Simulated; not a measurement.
# CH₄ClFO₂Si: one molecule under many settings, part 2 of 2

Gaussian basis; the settings change from run to run.

## Step 6: wB97M-V/aug-pcseg-2

Set apart from the defaults: atoms shaken by 0.15 Å, density fitting with def2-universal-jkfit, finite nuclei, the search for lower states set to full.

in.yaml

```yaml
crystal:
  periodic: [false, false, false]
  atoms:
    - {symbol: C, position_ang: [-1.039948, -0.800036, 0.494988]}
    - {symbol: O, position_ang: [-0.847117, 0.300430, 0.641468]}
    - {symbol: Si, position_ang: [0.863464, 0.813914, -0.168248]}
    - {symbol: O, position_ang: [0.605521, 0.738381, -1.547500]}
    - {symbol: F, position_ang: [2.139692, -0.192581, 0.614190]}
    - {symbol: Cl, position_ang: [1.288559, 2.776330, 0.147426]}
    - {symbol: H, position_ang: [-0.610866, -1.861621, 0.811453]}
    - {symbol: H, position_ang: [-1.556154, -0.908584, -0.612476]}
    - {symbol: H, position_ang: [-2.144574, -0.900823, 1.165502]}
    - {symbol: H, position_ang: [1.122049, 0.906983, -2.179859]}
basis:
  gaussian: {orbitals: aug-pcseg-2, fitting: {mean_field: def2-universal-jkfit}, nuclear_model: gaussian}
hamiltonian: {xc: {name: wB97M-V}}
scf: {lower_state_search: full}
```

Started as:

```bash
$ dft run in.yaml --threads 4 --pin off --events-out ev --progress --plain --max-ram 10444MiB
```

Output, shortened:

```text
Functional definition: wB97M-V
  name "wB97M-V"
  cite "Mardirossian & Head-Gordon, J. Chem. Phys. 144, 214110 (2016) doi:10.1063/1.4952647"
  cite "Becke, J. Chem. Phys. 107, 8554 (1997) doi:10.1063/1.475007"
  cite "Vydrov & Van Voorhis, J. Chem. Phys. 133, 244103 (2010) doi:10.1063/1.3521275"
  # Of w^i u^j: cxij and so on, Table III.
[...]
  gx(w, u) = 1 - cx + cx01*u + cx10*w
  gss(w, u) = css00 + css04*u^4 + css10*w + css20*w^2 + css43*w^4*u^3
  gos(w, u) = cos00 + cos10*w + (cos20 + cos21*u)*w^2 + (cos60 + cos61*u)*w^6
[...]
      + integral(e_c_pw_mod_opposite_spin*gos(b97_w_opposite, b97_u_opposite)) + vv10(b, c)
634 factors; integrals over basis functions are off by at most 1.2e0 eV
634 factors; integrals over basis functions are off by at most 1.6e-3 eV
[...]
mean field -28312.87250742 eV, -1040.4788734934 hartree, gradient 3.0e-5 eV, S^2 0.000000; 0 other end points of the search recorded, 0 dependent functions left out
reference -28312.87260084 eV, -1040.4788769264 hartree; 33, 33 occupied and 343, 343 virtual orbitals, 634 factors
Total energy: -28312.87260084 eV, -1040.4788769264 hartree
```

Run time: 23 s. Hardware: 4 threads of Arm Neoverse V1, shared host; peak memory 1.5 GiB.

## Step 7: LC-wPBE/6-31G

Set apart from the defaults: a point charge of 2.00 e beside it, high accuracy.

in.yaml

```yaml
crystal:
  periodic: [false, false, false]
  atoms:
    - {symbol: C, position_ang: [-1.185316, -1.004072, 0.532363]}
    - {symbol: O, position_ang: [-0.509739, 0.216533, 0.778169]}
    - {symbol: Si, position_ang: [0.799839, 0.736015, 0.011060]}
    - {symbol: O, position_ang: [0.555644, 0.639267, -1.587387]}
    - {symbol: F, position_ang: [2.074897, -0.131475, 0.386104]}
    - {symbol: Cl, position_ang: [1.180640, 2.624557, 0.630272]}
    - {symbol: H, position_ang: [-0.580458, -1.854722, 0.857941]}
    - {symbol: H, position_ang: [-1.422625, -1.115352, -0.528718]}
    - {symbol: H, position_ang: [-2.112401, -0.990056, 1.105207]}
    - {symbol: H, position_ang: [1.282619, 0.828205, -2.182113]}
basis:
  gaussian: {orbitals: 6-31G, point_charges: [{charge: 2.00, position_ang: [6.154, 0.475, -0.395]}]}
hamiltonian: {xc: {name: LC-wPBE}}
accuracy: high
output: {forces: true}
```

Launched as before.

Output, shortened:

```text
Functional definition: LC-wPBE
  name "LC-wPBE"
  cite "Vydrov & Scuseria, J. Chem. Phys. 125, 234109 (2006) doi:10.1063/1.2409292"
  cite "Heyd & Scuseria, J. Chem. Phys. 120, 7274 (2004) doi:10.1063/1.1668634"
  cite "Ernzerhof & Perdew, J. Chem. Phys. 109, 3313 (1998) doi:10.1063/1.476928"
  cite "Perdew, Burke & Ernzerhof, Phys. Rev. Lett. 77, 3865 (1996) doi:10.1103/PhysRevLett.77.3865"
  parent pbe
[...]
1681 factors; integrals over basis functions are off by at most 4.2e-9 eV
541 factors; integrals over basis functions are off by at most 2.3e-9 eV
[...]
mean field -28301.77916171 eV, -1040.0712005581 hartree, gradient 3.9e-8 eV, S^2 0.000000; 0 other end points of the search recorded, 0 dependent functions left out
[...]
reference -28301.77916171 eV, -1040.0712005581 hartree; 33, 33 occupied and 37, 37 virtual orbitals, 1681 factors
Total energy: -28301.77916171 eV, -1040.0712005581 hartree
Atom 0 at    -1.185316    -1.004072     0.532363 Å, force    -1.046199    -1.099070     0.025437 eV/Å
Atom 1 at    -0.509739     0.216533     0.778169 Å, force    -0.555906    -0.004611     0.863078 eV/Å
Atom 2 at     0.799839     0.736015     0.011060 Å, force    -3.323803     1.298728     0.687351 eV/Å
Atom 3 at     0.555644     0.639267    -1.587387 Å, force     0.679649    -0.145354    -1.690308 eV/Å
Atom 4 at     2.074897    -0.131475     0.386104 Å, force     3.812830    -1.869588     0.602014 eV/Å
Atom 5 at     1.180640     2.624557     0.630272 Å, force     0.766366     1.666974     0.477749 eV/Å
Atom 6 at    -0.580458    -1.854722     0.857941 Å, force    -0.008935     0.035360     0.044687 eV/Å
Atom 7 at    -1.422625    -1.115352    -0.528718 Å, force    -0.005960     0.074338     0.015899 eV/Å
Atom 8 at    -2.112401    -0.990056     1.105207 Å, force     0.112072     0.014586    -0.059873 eV/Å
Atom 9 at     1.282619     0.828205    -2.182113 Å, force    -0.300719     0.070025    -1.147537 eV/Å
Dipole moment:    -0.336744    -0.413879    -0.412663 e Å
```

Wall time 3.4 s (4 threads of Arm Neoverse V1, shared host).

Largest force 4.289 eV/Å, dipole 3.24 D.

## Step 8: wB97X/pcseg-2

Set apart from the defaults: unrestricted orbitals, a point charge of 1.00 e beside it.

Edit in.yaml of step 7 so:

```diff
@@ -14,5 +14,5 @@
 basis:
-  gaussian: {orbitals: 6-31G, point_charges: [{charge: 2.00, position_ang: [6.154, 0.475, -0.395]}]}
-hamiltonian: {xc: {name: LC-wPBE}}
-accuracy: high
+  gaussian: {orbitals: pcseg-2, point_charges: [{charge: 1.00, position_ang: [6.716, 0.325, -0.257]}]}
+magnetization: {spin_polarized: true, initial_magnetization: 0}
+hamiltonian: {xc: {name: wB97X}}
 output: {forces: true}
```

Same command.

Output, shortened:

```text
Functional definition: wB97X
  name "wB97X"
  cite "Chai & Head-Gordon, J. Chem. Phys. 128, 084106 (2008) doi:10.1063/1.2834918"
  cite "Becke, J. Chem. Phys. 107, 8554 (1997) doi:10.1063/1.475007"
[...]
  # The coefficients of nought are those of the uniform gas.
[...]
      + exact_x_lr(omega)
[...]
      + integral(e_c_pw_opposite_spin*poly(b97_u_opposite, 1, cos1, cos2, cos3, cos4))
1359 factors; their error is unknown
286 factors; integrals over basis functions are off by at most 3.8e-5 eV
[...]
mean field -28321.89906651 eV, -1040.8105934215 hartree, gradient 1.9e-5 eV, S^2 0.000000; 0 other end points of the search recorded, 0 dependent functions left out
[...]
reference -28321.89902945 eV, -1040.8105920596 hartree; 33, 33 occupied and 211, 211 virtual orbitals, 1359 factors
Total energy: -28321.89902945 eV, -1040.8105920596 hartree
Atom 0 at    -1.185316    -1.004072     0.532363 Å, force    -0.237693    -0.286696    -0.017290 eV/Å
Atom 1 at    -0.509739     0.216533     0.778169 Å, force     0.495032     0.237595    -0.114568 eV/Å
Atom 2 at     0.799839     0.736015     0.011060 Å, force    -1.058040     0.201503     0.128328 eV/Å
Atom 3 at     0.555644     0.639267    -1.587387 Å, force     0.444095     0.028523    -0.002671 eV/Å
Atom 4 at     2.074897    -0.131475     0.386104 Å, force     0.489311    -0.145063     0.010382 eV/Å
Atom 5 at     1.180640     2.624557     0.630272 Å, force     0.126753    -0.098498    -0.052649 eV/Å
Atom 6 at    -0.580458    -1.854722     0.857941 Å, force    -0.042171     0.068837    -0.006666 eV/Å
Atom 7 at    -1.422625    -1.115352    -0.528718 Å, force     0.011141     0.031570     0.074269 eV/Å
Atom 8 at    -2.112401    -0.990056     1.105207 Å, force     0.093681    -0.010613    -0.062817 eV/Å
Atom 9 at     1.282619     0.828205    -2.182113 Å, force    -0.276348    -0.021173    -0.004305 eV/Å
Dipole moment:    -0.246644    -0.274395    -0.309242 e Å
```

It took 17 s on 4 threads of Arm Neoverse V1, shared host; peak memory 1.1 GiB.

Largest force 1.085 eV/Å, dipole 2.31 D, ⟨S²⟩ 0.000.

## Step 9: SVWN5/cc-pVTZ

Edit in.yaml of step 8 so:

```diff
@@ -14,5 +14,3 @@
 basis:
-  gaussian: {orbitals: pcseg-2, point_charges: [{charge: 1.00, position_ang: [6.716, 0.325, -0.257]}]}
-magnetization: {spin_polarized: true, initial_magnetization: 0}
-hamiltonian: {xc: {name: wB97X}}
-output: {forces: true}
+  gaussian: {orbitals: cc-pVTZ}
+hamiltonian: {xc: {name: SVWN5}}
```

Same command.

Output:

```text
Functional definition: SVWN5
  name "SVWN5"
  cite "Dirac, Proc. Camb. Phil. Soc. 26, 376 (1930) doi:10.1017/S0305004100016108"
  cite "Slater, Phys. Rev. 81, 385 (1951) doi:10.1103/PhysRev.81.385"
  cite "Vosko, Wilk & Nusair, Can. J. Phys. 58, 1200 (1980) doi:10.1139/p80-159"
  exchange = slater_x
  correlation = vwn5_c
1432 factors; their error is unknown
mean field evaluation 1: about -28182.2965 eV, gradient 8.9e1 eV
mean field evaluation 2: about -28140.9044 eV, gradient 1.7e2 eV
mean field evaluation 4: about -28195.2002 eV, gradient 1.3e1 eV
mean field evaluation 8: about -28195.4342 eV, gradient 1.3e-1 eV
mean field evaluation 16: about -28195.3754 eV, gradient 2.1e-4 eV
mean field -28195.37544403 eV, -1036.1609360561 hartree, gradient 6.0e-5 eV, S^2 0.000000; 0 other end points of the search recorded, 0 dependent functions left out
reference -28195.37548136 eV, -1036.1609374279 hartree; 33, 33 occupied and 211, 211 virtual orbitals, 1432 factors
Total energy: -28195.37548136 eV, -1036.1609374279 hartree
```

Wall time 1.3 s (4 threads of Arm Neoverse V1, shared host).

## Step 10: PBE0/ANO-RCC-VTZP

Set apart from the defaults: charge +1, multiplicity 2, the search for lower states set to off.

Edit in.yaml of step 9 so:

```diff
@@ -14,3 +14,7 @@
 basis:
-  gaussian: {orbitals: cc-pVTZ}
-hamiltonian: {xc: {name: SVWN5}}
+  gaussian: {orbitals: ANO-RCC-VTZP}
+total_charge: 1
+magnetization: {spin_polarized: true, initial_magnetization: 1}
+hamiltonian: {xc: {name: PBE0}}
+scf: {lower_state_search: off}
+output: {forces: true}
```

The command is unchanged.

Output, shortened:

```text
Functional definition: PBE0
  name "PBE0"
  cite "Adamo & Barone, J. Chem. Phys. 110, 6158 (1999) doi:10.1063/1.478522"
  cite "Perdew, Burke & Ernzerhof, Phys. Rev. Lett. 77, 3865 (1996) doi:10.1103/PhysRevLett.77.3865"
  parent pbe
[...]
1825 factors; their error is unknown
[...]
mean field -28358.09268435 eV, -1042.1406843444 hartree, gradient 6.6e-6 eV, S^2 0.756615; 0 other end points of the search recorded, 0 dependent functions left out
[...]
reference -28358.09272974 eV, -1042.1406860124 hartree; 33, 32 occupied and 211, 212 virtual orbitals, 1825 factors
Total energy: -28358.09272974 eV, -1042.1406860124 hartree
Relativity: scalar
Atom 0 at    -1.185316    -1.004072     0.532363 Å, force    -1.130383     1.293886     0.455565 eV/Å
Atom 1 at    -0.509739     0.216533     0.778169 Å, force    -2.016747    -1.760981     1.026832 eV/Å
Atom 2 at     0.799839     0.736015     0.011060 Å, force     3.338323     0.518068    -2.611981 eV/Å
Atom 3 at     0.555644     0.639267    -1.587387 Å, force    -0.346923     0.157881     1.064718 eV/Å
Atom 4 at     2.074897    -0.131475     0.386104 Å, force    -0.763165     0.240419     0.309924 eV/Å
Atom 5 at     1.180640     2.624557     0.630272 Å, force    -0.299682     0.029251     0.223924 eV/Å
Atom 6 at    -0.580458    -1.854722     0.857941 Å, force     0.555401    -0.297346    -0.021493 eV/Å
Atom 7 at    -1.422625    -1.115352    -0.528718 Å, force     0.419145    -0.123028    -0.366449 eV/Å
Atom 8 at    -2.112401    -0.990056     1.105207 Å, force     0.175831     0.011876     0.159935 eV/Å
Atom 9 at     1.282619     0.828205    -2.182113 Å, force     0.068200    -0.070025    -0.240976 eV/Å
Dipole moment:    -0.611339    -0.466147    -0.042743 e Å
Checks for a lower state left out: stability, starts, cluster_reference, orbital_swaps, neighbouring_geometries, increment
```

Run time: 17 s. Hardware: 4 threads of Arm Neoverse V1, shared host; peak memory 1.2 GiB.

Largest force 4.270 eV/Å, ⟨S²⟩ 0.757.

## Step 11: The runs in one table

```tsv
level	charge	multiplicity	geometry	functions	energy (eV)	time
PBE-QIDH/def2-mTZVP	0	1	scaled	142	-28287.793	7 s
HSE06/x2c-TZVPPall	1	2	relaxed, point charge	264	-28355.637	32 s
r2SCANh/aug-cc-pVDZ	-1	2	relaxed	182	-28313.645	33 s
wPBEh/pcseg-2	0	1	relaxed, point charge	244	-28310.354	5.5 s
wB97M-V/aug-pcseg-2	0	1	shaken	376	-28312.873	23 s
LC-wPBE/6-31G	0	1	relaxed, point charge	70	-28301.779	3.4 s
wB97X/pcseg-2	0	1	relaxed, point charge	244	-28321.899	17 s
SVWN5/cc-pVTZ	0	1	relaxed	244	-28195.375	1.3 s
PBE0/ANO-RCC-VTZP	1	2	relaxed	244	-28358.093	17 s
```

## Step 12: Results

What follows sums up all 2 parts.

| quantity | value |
| --- | --- |
| runs | 9 |
| quickest | SVWN5/cc-pVTZ, 1.3 s |
| slowest | r2SCANh/aug-cc-pVDZ, 33 s |

**Reading.** The runs differ in state or geometry as well as level, so their energies can't be set against each other. Run time spans a factor of 25, from SVWN5/cc-pVTZ to r2SCANh/aug-cc-pVDZ. The jobs differ in tasks and options as well as level.
